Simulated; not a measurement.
# CH4AlBrGe: a spread of methods and bases

Aim: run CH4AlBrGe under a spread of inputs, and see what each costs and gives.

Program: an electronic-structure code, Gaussian basis. Level of theory: the settings change from run to run. These are calculated values, not measurements.

## (1) The geometry

An earlier PBE0-D4 in a triple-zeta def2 set relaxation fixed the geometry.

8 atoms, charge 0, spin multiplicity 1.

Atoms are counted from 1 here; the program's logs count them from 0.

Bond lengths: Br1–C2 2.030 Å, Br1–Al3 2.546 Å, C2–Al3 1.941 Å, C2–Ge4 2.029 Å, C2–H5 1.085 Å, Al3–Ge4 2.386 Å, Al3–H6 1.574 Å, Ge4–H7 1.543 Å, Ge4–H8 1.540 Å. Angles: C2–Br1–Al3 48.6°, Br1–C2–Al3 79.7°, Br1–C2–Ge4 103.2°, Br1–C2–H5 107.6°, Al3–C2–Ge4 73.9°, Al3–C2–H5 150.0°, Ge4–C2–H5 129.5°, Br1–Al3–C2 51.7°, Br1–Al3–Ge4 80.2°, Br1–Al3–H6 117.0°, C2–Al3–Ge4 54.8°, C2–Al3–H6 142.3°, Ge4–Al3–H6 160.7°, C2–Ge4–Al3 51.4°, C2–Ge4–H7 106.5°, C2–Ge4–H8 115.3°, Al3–Ge4–H7 118.7°, Al3–Ge4–H8 131.4° and more.

## (2) PBEsol/6-31G

This run has a grid of angular degree 11, D3(BJ) with three-body dispersion, high accuracy, the search for lower states set to full.

in.yaml

```yaml
crystal:
  periodic: [false, false, false]
  atoms:
    - {symbol: Br, position_ang: [-1.860469, 1.049101, 0.348912]}
    - {symbol: C, position_ang: [-0.189907, 0.589741, -0.708610]}
    - {symbol: Al, position_ang: [0.570901, 0.806562, 1.063672]}
    - {symbol: Ge, position_ang: [0.269712, -1.276892, -0.060372]}
    - {symbol: H, position_ang: [-0.331600, 0.953257, -1.720648]}
    - {symbol: H, position_ang: [1.135895, 1.893388, 2.052268]}
    - {symbol: H, position_ang: [1.397911, -1.793555, -0.978273]}
    - {symbol: H, position_ang: [-0.900444, -2.278700, -0.052752]}
basis:
  gaussian: {orbitals: 6-31G, final_grid: {core_spheres: 5, valence_spheres: 4, degree: 11}}
hamiltonian: {xc: {name: PBEsol}, dispersion: d3bjatm}
accuracy: high
scf: {lower_state_search: full}
output: {forces: true}
```

Started as:

```console
$ dft run in.yaml --threads 4 --pin off --events-out ev --progress --plain --max-ram 10444MiB
```

The log of the run:

```text
Functional definition: PBEsol
  name "PBEsol"
  cite "Perdew et al., Phys. Rev. Lett. 100, 136406 (2008) doi:10.1103/PhysRevLett.100.136406"
  cite "Perdew, Burke & Ernzerhof, Phys. Rev. Lett. 77, 3865 (1996) doi:10.1103/PhysRevLett.77.3865"
  parent pbesol
  exchange = pbesol_x
  correlation = pbesol_c
1790 factors; integrals over basis functions are off by at most 6.3e-9 eV
mean field evaluation 1: about -134105.2168 eV, gradient 5.4e1 eV
mean field evaluation 2: about -134105.1954 eV, gradient 5.4e1 eV
mean field evaluation 4: about -134111.4869 eV, gradient 1.8e1 eV
mean field evaluation 8: about -134112.6239 eV, gradient 2.1e-1 eV
mean field evaluation 16: about -134112.6235 eV, gradient 7.5e-5 eV
mean field -134112.62349635 eV, -4928.5480086897 hartree, gradient 2.9e-8 eV, S^2 0.000000; 0 other end points of the search recorded, 0 dependent functions left out
the calculation of the forces begins
reference -134112.62350098 eV, -4928.5480088598 hartree; 45, 45 occupied and 43, 43 virtual orbitals, 1790 factors
Total energy: -134112.72137971 eV, -4928.5516058368 hartree
Atom 0 at    -1.860469     1.049101     0.348912 Å, force    -1.531937     0.332895     0.398020 eV/Å
Atom 1 at    -0.189907     0.589741    -0.708610 Å, force     0.242562    -0.520904    -0.328836 eV/Å
Atom 2 at     0.570901     0.806562     1.063672 Å, force     0.886869    -0.012690     0.383747 eV/Å
Atom 3 at     0.269712    -1.276892    -0.060372 Å, force     0.007969    -0.203787    -0.223987 eV/Å
Atom 4 at    -0.331600     0.953257    -1.720648 Å, force     0.294981     0.157691    -0.460528 eV/Å
Atom 5 at     1.135895     1.893388     2.052268 Å, force     0.101843     0.332570     0.261662 eV/Å
Atom 6 at     1.397911    -1.793555    -0.978273 Å, force     0.106696    -0.020910    -0.051490 eV/Å
Atom 7 at    -0.900444    -2.278700    -0.052752 Å, force    -0.108983    -0.064865     0.021412 eV/Å
Dipole moment:     0.085625     0.063338    -0.060165 e Å
```

It took 1.4 s on 4 threads of AMD EPYC 9R45, shared host.

Largest force 1.617 eV/Å, dipole 0.59 D.

## (3) wB97X-V/x2c-TZVPPall

in.yaml: that of step 2 with these lines changed.

```diff
@@ -12,6 +12,4 @@
 basis:
-  gaussian: {orbitals: 6-31G, final_grid: {core_spheres: 5, valence_spheres: 4, degree: 11}}
-hamiltonian: {xc: {name: PBEsol}, dispersion: d3bjatm}
-accuracy: high
-scf: {lower_state_search: full}
+  gaussian: {orbitals: x2c-TZVPPall}
+hamiltonian: {xc: {name: wB97X-V}}
 output: {forces: true}
```

Launched as before.

The log of the run:

```text
Functional definition: wB97X-V
  name "wB97X-V"
  cite "Mardirossian & Head-Gordon, Phys. Chem. Chem. Phys. 16, 9904 (2014) doi:10.1039/C3CP54374A"
  cite "Becke, J. Chem. Phys. 107, 8554 (1997) doi:10.1063/1.475007"
  cite "Vydrov & Van Voorhis, J. Chem. Phys. 133, 244103 (2010) doi:10.1063/1.3521275"
  parameter omega = 0.3/bohr
  parameter cx = 0.167
  parameter cx1 = 0.603
  parameter cx2 = 1.194
  parameter css0 = 0.556
  parameter css1 = -0.257
  parameter cos0 = 1.219
  parameter cos1 = -1.850
  parameter b = 6.0
  parameter c = 0.01
  exchange = spin_sum(e_x_unif_sr(omega)*poly(b97_u_x, 1 - cx, cx1, cx2)) + cx*exact_x_sr(omega) + exact_x_lr(omega)
  correlation = spin_sum(e_c_pw_same_spin*poly(b97_u_same, css0, css1))
      + integral(e_c_pw_opposite_spin*poly(b97_u_opposite, cos0, cos1)) + vv10(b, c)
1523 factors; their error is unknown
303 factors; integrals over basis functions are off by at most 1.8e-5 eV
mean field evaluation 1: about -135727.0670 eV, gradient 3.7e1 eV
mean field evaluation 2: about -135727.1212 eV, gradient 3.7e1 eV
mean field evaluation 4: about -135730.1096 eV, gradient 1.1e0 eV
mean field evaluation 8: about -135730.3946 eV, gradient 2.9e-1 eV
mean field evaluation 16: about -135730.3948 eV, gradient 2.1e-4 eV
mean field -135730.39480695 eV, -4988.0000077896 hartree, gradient 4.9e-5 eV, S^2 0.000000; 0 other end points of the search recorded, 0 dependent functions left out
the calculation of the forces begins
reference -135730.39480479 eV, -4988.0000077101 hartree; 45, 45 occupied and 180, 180 virtual orbitals, 1523 factors
Total energy: -135730.39480479 eV, -4988.0000077101 hartree
Relativity: scalar
Atom 0 at    -1.860469     1.049101     0.348912 Å, force    -0.009790    -0.011392     0.003856 eV/Å
Atom 1 at    -0.189907     0.589741    -0.708610 Å, force     0.011260    -0.038265    -0.009836 eV/Å
Atom 2 at     0.570901     0.806562     1.063672 Å, force    -0.007471    -0.063170    -0.081639 eV/Å
Atom 3 at     0.269712    -1.276892    -0.060372 Å, force     0.027128     0.025863     0.011810 eV/Å
Atom 4 at    -0.331600     0.953257    -1.720648 Å, force     0.003333    -0.006597     0.035064 eV/Å
Atom 5 at     1.135895     1.893388     2.052268 Å, force    -0.024852    -0.090084    -0.043317 eV/Å
Atom 6 at     1.397911    -1.793555    -0.978273 Å, force    -0.134665     0.048612     0.101007 eV/Å
Atom 7 at    -0.900444    -2.278700    -0.052752 Å, force     0.135057     0.135033    -0.016946 eV/Å
Dipole moment:     0.101909     0.097445     0.000702 e Å
```

Wall time 4.8 s (4 threads of AMD EPYC 9R45, shared host); peak memory 1 GiB.

Largest force 0.192 eV/Å, dipole 0.68 D.

## (4) SVWN5/pcseg-2

Set apart from the defaults: finite nuclei.

in.yaml: that of step 3 with these lines changed.

```diff
@@ -12,4 +12,4 @@
 basis:
-  gaussian: {orbitals: x2c-TZVPPall}
-hamiltonian: {xc: {name: wB97X-V}}
+  gaussian: {orbitals: pcseg-2, nuclear_model: gaussian}
+hamiltonian: {xc: {name: SVWN5}}
 output: {forces: true}
```

Same command.

The log of the run:

```text
Functional definition: SVWN5
  name "SVWN5"
  cite "Dirac, Proc. Camb. Phil. Soc. 26, 376 (1930) doi:10.1017/S0305004100016108"
  cite "Slater, Phys. Rev. 81, 385 (1951) doi:10.1103/PhysRev.81.385"
  cite "Vosko, Wilk & Nusair, Can. J. Phys. 58, 1200 (1980) doi:10.1139/p80-159"
  exchange = slater_x
  correlation = vwn5_c
1369 factors; their error is unknown
mean field evaluation 1: about -134028.8725 eV, gradient 8.3e1 eV
mean field evaluation 2: about -133953.2857 eV, gradient 1.4e2 eV
mean field evaluation 4: about -134044.3781 eV, gradient 1.6e1 eV
mean field evaluation 8: about -134044.9331 eV, gradient 2.2e-1 eV
mean field evaluation 16: about -134044.8634 eV, gradient 4.3e-3 eV
mean field -134044.86344854 eV, -4926.0578728620 hartree, gradient 2.6e-5 eV, S^2 0.000000; 0 other end points of the search recorded, 0 dependent functions left out
the calculation of the forces begins
reference -134044.86349792 eV, -4926.0578746767 hartree; 45, 45 occupied and 161, 161 virtual orbitals, 1369 factors
Total energy: -134044.86349792 eV, -4926.0578746767 hartree
Atom 0 at    -1.860469     1.049101     0.348912 Å, force     0.253017    -0.073515    -0.074830 eV/Å
Atom 1 at    -0.189907     0.589741    -0.708610 Å, force    -0.054294    -0.216563     0.552933 eV/Å
Atom 2 at     0.570901     0.806562     1.063672 Å, force    -0.128776    -0.196054    -0.233948 eV/Å
Atom 3 at     0.269712    -1.276892    -0.060372 Å, force    -0.009131     0.272486     0.053357 eV/Å
Atom 4 at    -0.331600     0.953257    -1.720648 Å, force    -0.036844     0.108474    -0.329172 eV/Å
Atom 5 at     1.135895     1.893388     2.052268 Å, force     0.016319     0.082825     0.064053 eV/Å
Atom 6 at     1.397911    -1.793555    -0.978273 Å, force     0.008742     0.024185    -0.019524 eV/Å
Atom 7 at    -0.900444    -2.278700    -0.052752 Å, force    -0.049033    -0.001839    -0.012869 eV/Å
Dipole moment:     0.066938     0.102325    -0.019545 e Å
```

It took 0.85 s on 4 threads of AMD EPYC 9R45, shared host.

Largest force 0.596 eV/Å, dipole 0.59 D.

## (5) B2PLYP/def2-SVP

Set apart from the defaults: coordinates scaled by 1.05, the search for lower states set to full.

in.yaml

```yaml
crystal:
  periodic: [false, false, false]
  atoms:
    - {symbol: Br, position_ang: [-1.953492, 1.101556, 0.366358]}
    - {symbol: C, position_ang: [-0.199402, 0.619228, -0.744040]}
    - {symbol: Al, position_ang: [0.599446, 0.846890, 1.116856]}
    - {symbol: Ge, position_ang: [0.283198, -1.340737, -0.063391]}
    - {symbol: H, position_ang: [-0.348180, 1.000920, -1.806680]}
    - {symbol: H, position_ang: [1.192690, 1.988058, 2.154882]}
    - {symbol: H, position_ang: [1.467807, -1.883233, -1.027186]}
    - {symbol: H, position_ang: [-0.945466, -2.392635, -0.055390]}
basis:
  gaussian: {orbitals: def2-SVP}
hamiltonian: {xc: {name: B2PLYP}}
scf: {lower_state_search: full}
```

Same command.

The log of the run:

```text
Functional definition: B2PLYP
  name "B2PLYP"
  cite "Grimme, J. Chem. Phys. 124, 034108 (2006) doi:10.1063/1.2148954"
  cite "Becke, Phys. Rev. A 38, 3098 (1988) doi:10.1103/PhysRevA.38.3098"
  cite "Lee, Yang & Parr, Phys. Rev. B 37, 785 (1988) doi:10.1103/PhysRevB.37.785"
  parameter a = 0.53
  parameter c = 0.27
  exchange = (1 - a)*b88_x + a*exact_x
  correlation = (1 - c)*lyp_c + c*(mp2_os + mp2_ss)
1130 factors; integrals over basis functions are off by at most 1.1e-3 eV
mean field evaluation 1: about -134209.3111 eV, gradient 2.8e1 eV
mean field evaluation 2: about -134209.4046 eV, gradient 2.8e1 eV
mean field evaluation 4: about -134211.5306 eV, gradient 3.5e0 eV
mean field evaluation 8: about -134211.5750 eV, gradient 2.2e-1 eV
mean field evaluation 16: about -134211.5752 eV, gradient 1.7e-4 eV
mean field -134211.57522309 eV, -4932.1844175756 hartree, gradient 8.3e-6 eV, S^2 0.000000; 0 other end points of the search recorded, 0 dependent functions left out
24 core orbitals not correlated: weight in the atoms' cores, before any rotation towards them, 1.000 or more for the frozen orbitals, at most 0.000 for the correlated occupied ones
reference -134211.57540226 eV, -4932.1844241599 hartree; 21, 21 occupied and 71, 71 virtual orbitals, 1130 factors
second order -22.10182377 eV of doubles, -0.00000000 eV of singles
Total energy: -134217.54289468 eV, -4932.4037254614 hartree
```

Wall time 1.1 s (4 threads of AMD EPYC 9R45, shared host).

## (6) CAM-B3LYP/def2-TZVPP

Set apart from the defaults: multiplicity 3, atoms shaken by 0.08 Å, density fitting with def2-universal-jkfit.

in.yaml

```yaml
crystal:
  periodic: [false, false, false]
  atoms:
    - {symbol: Br, position_ang: [-1.832973, 1.071980, 0.398024]}
    - {symbol: C, position_ang: [-0.265761, 0.630454, -0.713462]}
    - {symbol: Al, position_ang: [0.583824, 0.775024, 1.101328]}
    - {symbol: Ge, position_ang: [0.264655, -1.289406, -0.089988]}
    - {symbol: H, position_ang: [-0.260675, 0.971154, -1.641399]}
    - {symbol: H, position_ang: [1.057351, 1.834811, 2.015798]}
    - {symbol: H, position_ang: [1.430683, -1.847207, -0.812284]}
    - {symbol: H, position_ang: [-0.816427, -2.285247, 0.009726]}
basis:
  gaussian: {orbitals: def2-TZVPP, fitting: {mean_field: def2-universal-jkfit}}
magnetization: {spin_polarized: true, initial_magnetization: 2}
hamiltonian: {xc: {name: CAM-B3LYP}}
```

The command is unchanged.

The log of the run:

```text
Functional definition: CAM-B3LYP
  name "CAM-B3LYP"
  cite "Yanai, Tew & Handy, Chem. Phys. Lett. 393, 51 (2004) doi:10.1016/j.cplett.2004.06.011"
  cite "Iikura, Tsuneda, Yanai & Hirao, J. Chem. Phys. 115, 3540 (2001) doi:10.1063/1.1383587"
  cite "Becke, Phys. Rev. A 38, 3098 (1988) doi:10.1103/PhysRevA.38.3098"
  cite "Lee, Yang & Parr, Phys. Rev. B 37, 785 (1988) doi:10.1103/PhysRevB.37.785"
  cite "Vosko, Wilk & Nusair, Can. J. Phys. 58, 1200 (1980) doi:10.1139/p80-159"
  parameter alpha = 0.19
  parameter beta = 0.46
  parameter omega = 0.33/bohr
  parameter ac = 0.81
  # Exact exchange under (alpha + beta erf(omega r))/r, Becke's under what is left of 1/r.
  exchange = (1 - alpha - beta)*b88_x + beta*b88_x_sr(omega) + alpha*exact_x + beta*exact_x_lr(omega)
  correlation = (1 - ac)*vwn5_c + ac*lyp_c
807 factors; integrals over basis functions are off by at most 1.1e0 eV
807 factors; integrals over basis functions are off by at most 1.6e-5 eV
mean field evaluation 1: about -134256.0865 eV, gradient 4.2e1 eV
mean field evaluation 2: about -134234.5830 eV, gradient 6.9e1 eV
mean field evaluation 4: about -134264.5657 eV, gradient 4.9e0 eV
mean field evaluation 8: about -134264.7646 eV, gradient 6.8e-1 eV
mean field evaluation 16: about -134264.8550 eV, gradient 2.0e-1 eV
mean field evaluation 32: about -134264.3956 eV, gradient 3.5e0 eV
mean field -134264.88861831 eV, -4934.1436487126 hartree, gradient 2.1e-5 eV, S^2 2.009456; 6 other end points of the search recorded, 0 dependent functions left out
reference -134264.88875447 eV, -4934.1436537164 hartree; 46, 44 occupied and 179, 181 virtual orbitals, 807 factors
Total energy: -134264.88875447 eV, -4934.1436537164 hartree
```

It took 10 s on 4 threads of AMD EPYC 9R45, shared host; peak memory 1.3 GiB.

⟨S²⟩ 2.009.

(Continued in part 2 of 2.)
